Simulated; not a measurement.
# Ge2H4F2: single points with varied inputs, part 2 of 2

Gaussian basis; the settings change from run to run. The steps go on from the part before.

## (7) MP2/def2-TZVPD

in.yaml reads:

```yaml
crystal:
  periodic: [false, false, false]
  atoms:
    - {symbol: F, position_ang: [1.031701, -1.038397, 1.834545]}
    - {symbol: Ge, position_ang: [1.102943, -0.251646, 0.290489]}
    - {symbol: F, position_ang: [1.643406, -1.496689, -0.789298]}
    - {symbol: Ge, position_ang: [-1.146593, 0.391103, -0.346727]}
    - {symbol: H, position_ang: [2.249929, 0.767623, 0.379921]}
    - {symbol: H, position_ang: [-1.662064, 1.425740, 0.660723]}
    - {symbol: H, position_ang: [-1.098834, 1.005389, -1.750832]}
    - {symbol: H, position_ang: [-2.028287, -0.860224, -0.334623]}
basis:
  gaussian: {orbitals: def2-TZVPD}
hamiltonian: {xc: {name: HF}}
correlation: {method: mp2}
output: {forces: true}
```

On the command line:

```sh
dft run in.yaml --threads 2 --pin off --events-out ev --progress --plain --max-ram 32768MiB --backend cpu
```

Output:

```text
Functional definition: HF
  name "HF"
  cite "Fock, Z. Phys. 61, 126 (1930) doi:10.1007/BF01340294"
  parent pbe
  exchange = exact_x
  correlation = 0
1506 factors; integrals over basis functions are off by at most 8.9e-4 eV
mean field evaluation 1: about -118423.6983 eV, gradient 4.1e1 eV
mean field evaluation 2: about -118423.7908 eV, gradient 4.1e1 eV
mean field evaluation 4: about -118427.0956 eV, gradient 2.8e0 eV
mean field evaluation 8: about -118427.1473 eV, gradient 3.4e-1 eV
mean field -118427.14752625 eV, -4352.1173987861 hartree, gradient 3.2e-6 eV, S^2 0.000000; 0 other end points of the search recorded, 0 dependent functions left out
20 core orbitals not correlated: weight in the atoms' cores, before any rotation towards them, 1.000 or more for the frozen orbitals, at most 0.000 for the correlated occupied ones
reference -118427.14752625 eV, -4352.1173987861 hartree; 23, 23 occupied and 181, 181 virtual orbitals, 1506 factors
second order -27.55794941 eV of doubles, -0.00000000 eV of singles
the calculation of the forces begins
mean field evaluation 16: about -118426.9851 eV, gradient 1.6e0 eV
Total energy: -118454.70547566 eV, -4353.1301347474 hartree
Atom 0 at     1.031701    -1.038397     1.834545 Å, force    -0.006766    -0.010067     0.031252 eV/Å
Atom 1 at     1.102943    -0.251646     0.290489 Å, force    -0.057866     0.189736    -0.046791 eV/Å
Atom 2 at     1.643406    -1.496689    -0.789298 Å, force     0.007000    -0.020187    -0.025984 eV/Å
Atom 3 at    -1.146593     0.391103    -0.346727 Å, force     0.057533    -0.000059     0.013525 eV/Å
Atom 4 at     2.249929     0.767623     0.379921 Å, force    -0.154146    -0.114371    -0.015993 eV/Å
Atom 5 at    -1.662064     1.425740     0.660723 Å, force     0.054958    -0.108847    -0.106116 eV/Å
Atom 6 at    -1.098834     1.005389    -1.750832 Å, force    -0.004352    -0.064395     0.148088 eV/Å
Atom 7 at    -2.028287    -0.860224    -0.334623 Å, force     0.103639     0.128189     0.002019 eV/Å
Dipole moment:    -0.302857     0.556783    -0.167858 e Å
```

Wall time 18 s (2 threads of AMD EPYC 7R13, shared host); peak memory 0.74 GiB.

Largest force 0.204 eV/Å, dipole 3.15 D.

## (8) SVWN5/def2-mTZVP

Options: charge -1, multiplicity 2, density fitting with cc-pVTZ-jkfit, relativity set to scalar, high accuracy.

in.yaml, as its differences from that of step 7:

```diff
@@ -12,5 +12,7 @@
 basis:
-  gaussian: {orbitals: def2-TZVPD}
-hamiltonian: {xc: {name: HF}}
-correlation: {method: mp2}
+  gaussian: {orbitals: def2-mTZVP, fitting: {mean_field: cc-pVTZ-jkfit}}
+total_charge: -1
+magnetization: {spin_polarized: true, initial_magnetization: 1}
+hamiltonian: {xc: {name: SVWN5}, pseudopotentials: {relativity: scalar}}
+accuracy: high
 output: {forces: true}
```

Same command.

Output:

```text
Functional definition: SVWN5
  name "SVWN5"
  cite "Dirac, Proc. Camb. Phil. Soc. 26, 376 (1930) doi:10.1017/S0305004100016108"
  cite "Slater, Phys. Rev. 81, 385 (1951) doi:10.1103/PhysRev.81.385"
  cite "Vosko, Wilk & Nusair, Can. J. Phys. 58, 1200 (1980) doi:10.1139/p80-159"
  exchange = slater_x
  correlation = vwn5_c
692 factors; integrals over basis functions are off by at most 2.4e-2 eV
mean field evaluation 1: about -119266.0699 eV, gradient 3.5e1 eV
mean field evaluation 2: about -119256.2026 eV, gradient 6.1e1 eV
mean field evaluation 4: about -119269.9787 eV, gradient 5.6e0 eV
mean field evaluation 8: about -119270.0760 eV, gradient 1.3e-1 eV
mean field evaluation 16: about -119270.0762 eV, gradient 1.4e-4 eV
mean field evaluation 32: about -119267.9691 eV, gradient 4.3e0 eV
mean field -119270.07616167 eV, -4383.0944547802 hartree, gradient 4.8e-8 eV, S^2 0.750503; 7 other end points of the search recorded, 0 dependent functions left out
the calculation of the forces begins
reference -119270.07616507 eV, -4383.0944549050 hartree; 44, 43 occupied and 78, 79 virtual orbitals, 692 factors
Total energy: -119270.07616507 eV, -4383.0944549050 hartree
Relativity: scalar
Atom 0 at     1.031701    -1.038397     1.834545 Å, force     0.213421    -0.994736     1.886364 eV/Å
Atom 1 at     1.102943    -0.251646     0.290489 Å, force    -0.842189     0.841097    -0.342098 eV/Å
Atom 2 at     1.643406    -1.496689    -0.789298 Å, force     0.927580    -1.528590    -1.178774 eV/Å
Atom 3 at    -1.146593     0.391103    -0.346727 Å, force    -0.119981     0.124859    -0.050329 eV/Å
Atom 4 at     2.249929     0.767623     0.379921 Å, force     1.599900     1.019639     0.194228 eV/Å
Atom 5 at    -1.662064     1.425740     0.660723 Å, force    -0.675850     0.514045     0.305787 eV/Å
Atom 6 at    -1.098834     1.005389    -1.750832 Å, force    -0.438210     0.336729    -0.714665 eV/Å
Atom 7 at    -2.028287    -0.860224    -0.334623 Å, force    -0.664672    -0.313042    -0.100513 eV/Å
Dipole moment:     0.074227     0.075661     0.004141 e Å
```

Run time: 5.5 s. Hardware: 2 threads of AMD EPYC 7R13, shared host; peak memory 0.28 GiB.

Largest force 2.143 eV/Å, ⟨S²⟩ 0.751.

## (9) r2SCAN/cc-pVTZ-DK

This run has multiplicity 3, a point charge of 2.00 e beside it, relativity set to scalar.

in.yaml, as its differences from that of step 8:

```diff
@@ -12,7 +12,5 @@
 basis:
-  gaussian: {orbitals: def2-mTZVP, fitting: {mean_field: cc-pVTZ-jkfit}}
-total_charge: -1
-magnetization: {spin_polarized: true, initial_magnetization: 1}
-hamiltonian: {xc: {name: SVWN5}, pseudopotentials: {relativity: scalar}}
-accuracy: high
+  gaussian: {orbitals: cc-pVTZ-DK, point_charges: [{charge: 2.00, position_ang: [5.786, -0.019, -0.287]}]}
+magnetization: {spin_polarized: true, initial_magnetization: 2}
+hamiltonian: {xc: {name: r2SCAN}, pseudopotentials: {relativity: scalar}}
 output: {forces: true}
```

Same command.

Output:

```text
Functional definition: r2SCAN
  name "r2SCAN"
  cite "Furness, Kaplan, Ning, Perdew & Sun, J. Phys. Chem. Lett. 11, 8208 (2020) doi:10.1021/acs.jpclett.0c02405"
  cite "Furness, Kaplan, Ning, Perdew & Sun, J. Phys. Chem. Lett. 11, 9248 (2020) doi:10.1021/acs.jpclett.0c03077"
  parent r2scan
  parameter k0 = 0.174
  parameter k1 = 0.065
  parameter a1 = 4.9479
  exchange = r2scan_x(k0 = k0, k1 = k1, a1 = a1)
  correlation = r2scan_c
1278 factors; their error is unknown
mean field evaluation 1: about -119717.8120 eV, gradient 4.0e1 eV
mean field evaluation 2: about -119672.6527 eV, gradient 1.2e2 eV
mean field evaluation 4: about -119722.1129 eV, gradient 1.8e1 eV
mean field evaluation 8: about -119723.3538 eV, gradient 5.0e-1 eV
mean field evaluation 16: about -119723.3407 eV, gradient 6.7e-3 eV
mean field evaluation 32: about -119718.9724 eV, gradient 1.6e1 eV
mean field evaluation 64: about -119723.3005 eV, gradient 4.2e-1 eV
mean field -119723.34074330 eV, -4399.7516209213 hartree, gradient 2.9e-5 eV, S^2 2.006358; 8 other end points of the search recorded, 0 dependent functions left out
the calculation of the forces begins
reference -119723.34076255 eV, -4399.7516216287 hartree; 44, 42 occupied and 158, 160 virtual orbitals, 1278 factors
Total energy: -119723.34076255 eV, -4399.7516216287 hartree
Relativity: scalar
Atom 0 at     1.031701    -1.038397     1.834545 Å, force    -0.202464    -0.199667    -0.425194 eV/Å
Atom 1 at     1.102943    -0.251646     0.290489 Å, force     1.481117    -0.117537     1.278159 eV/Å
Atom 2 at     1.643406    -1.496689    -0.789298 Å, force    -0.160908     0.247714     0.057750 eV/Å
Atom 3 at    -1.146593     0.391103    -0.346727 Å, force    -3.726386    -0.113627    -1.042474 eV/Å
Atom 4 at     2.249929     0.767623     0.379921 Å, force     2.673575     0.545102    -0.307917 eV/Å
Atom 5 at    -1.662064     1.425740     0.660723 Å, force     0.613024    -0.153262     0.121150 eV/Å
Atom 6 at    -1.098834     1.005389    -1.750832 Å, force     0.444169    -0.026211     0.103287 eV/Å
Atom 7 at    -2.028287    -0.860224    -0.334623 Å, force    -0.252831    -0.201186     0.005619 eV/Å
Dipole moment:    -1.604053     0.394718    -0.246028 e Å
```

Wall time 31 s (2 threads of AMD EPYC 7R13, shared host); peak memory 0.5 GiB.

Largest force 3.871 eV/Å, dipole 8.02 D, ⟨S²⟩ 2.006.

## (10) PBEsol/def2-SVPD

This run has D3(BJ) with three-body dispersion.

in.yaml, as its differences from that of step 9:

```diff
@@ -12,5 +12,4 @@
 basis:
-  gaussian: {orbitals: cc-pVTZ-DK, point_charges: [{charge: 2.00, position_ang: [5.786, -0.019, -0.287]}]}
-magnetization: {spin_polarized: true, initial_magnetization: 2}
-hamiltonian: {xc: {name: r2SCAN}, pseudopotentials: {relativity: scalar}}
+  gaussian: {orbitals: def2-SVPD}
+hamiltonian: {xc: {name: PBEsol}, dispersion: d3bjatm}
 output: {forces: true}
```

Launched as before.

Output:

```text
Functional definition: PBEsol
  name "PBEsol"
  cite "Perdew et al., Phys. Rev. Lett. 100, 136406 (2008) doi:10.1103/PhysRevLett.100.136406"
  cite "Perdew, Burke & Ernzerhof, Phys. Rev. Lett. 77, 3865 (1996) doi:10.1103/PhysRevLett.77.3865"
  parent pbesol
  exchange = pbesol_x
  correlation = pbesol_c
1444 factors; their error is unknown
mean field evaluation 1: about -118394.8749 eV, gradient 5.6e1 eV
mean field evaluation 2: about -118371.8601 eV, gradient 1.3e2 eV
mean field evaluation 4: about -118399.2242 eV, gradient 4.7e0 eV
mean field evaluation 8: about -118399.2495 eV, gradient 4.5e-2 eV
mean field evaluation 16: about -118399.2058 eV, gradient 3.9e-5 eV
mean field -118399.20584111 eV, -4351.0905607965 hartree, gradient 3.9e-5 eV, S^2 0.000000; 0 other end points of the search recorded, 0 dependent functions left out
the calculation of the forces begins
reference -118399.20589135 eV, -4351.0905626428 hartree; 43, 43 occupied and 111, 111 virtual orbitals, 1444 factors
Total energy: -118399.26713419 eV, -4351.0928132757 hartree
Atom 0 at     1.031701    -1.038397     1.834545 Å, force    -0.023790    -0.351543     0.681718 eV/Å
Atom 1 at     1.102943    -0.251646     0.290489 Å, force    -0.434343     0.819834    -0.244617 eV/Å
Atom 2 at     1.643406    -1.496689    -0.789298 Å, force     0.245562    -0.553154    -0.472035 eV/Å
Atom 3 at    -1.146593     0.391103    -0.346727 Å, force     0.149816    -0.060848     0.045729 eV/Å
Atom 4 at     2.249929     0.767623     0.379921 Å, force     0.174736     0.112250     0.021120 eV/Å
Atom 5 at    -1.662064     1.425740     0.660723 Å, force    -0.043623     0.102614     0.103917 eV/Å
Atom 6 at    -1.098834     1.005389    -1.750832 Å, force     0.013279     0.060317    -0.139449 eV/Å
Atom 7 at    -2.028287    -0.860224    -0.334623 Å, force    -0.081636    -0.129469     0.003618 eV/Å
Dipole moment:    -0.303255     0.546693    -0.166202 e Å
```

Run time: 2.5 s. Hardware: 2 threads of AMD EPYC 7R13, shared host.

Largest force 0.959 eV/Å, dipole 3.11 D.

## (11) All runs side by side

```csv
level,charge,multiplicity,geometry,functions,energy (eV),time
RPA/aug-pcseg-2,0,1,shaken,302,-118452.703,11 s
B97M-V/STO-3G,0,1,shaken,50,-117140.736,23 s
B97M-V/def2-TZVPP,1,2,relaxed,214,-118506.333,22 s
BHLYP/pcseg-2,0,1,relaxed,202,-118538.873,11 s
B97/def2-SVP,0,1,relaxed,112,-118511.533,4.8 s
MP2/def2-TZVPD,0,1,relaxed,224,-118454.705,18 s
SVWN5/def2-mTZVP,-1,2,relaxed,122,-119270.076,5.5 s
r2SCAN/cc-pVTZ-DK,0,3,"relaxed, point charge",202,-119723.341,31 s
PBEsol/def2-SVPD,0,1,relaxed,154,-118399.267,2.5 s
```

## (12) Outcome

This closing draws on all 2 parts.

| quantity | value |
| --- | --- |
| runs | 9 |
| quickest | PBEsol/def2-SVPD, 2.5 s |
| slowest | r2SCAN/cc-pVTZ-DK, 31 s |
| spread of total energies, same state and geometry | 139.6 eV |
| dipole, same state and geometry | 2.93 to 3.15 D |

In words: r2SCAN/cc-pVTZ-DK took 12 times as long as PBEsol/def2-SVPD. The jobs differ in tasks and options as well as level. The totals spread over 140 eV; they can't be compared across methods or bases. At the PBE0-D4/def2-TZVP geometry and in the same state, runs without warnings or point charges leave forces up to 0.96 eV/Å (PBEsol/def2-SVPD). At that geometry and state the dipole changes by 8 % between the lowest and highest value.
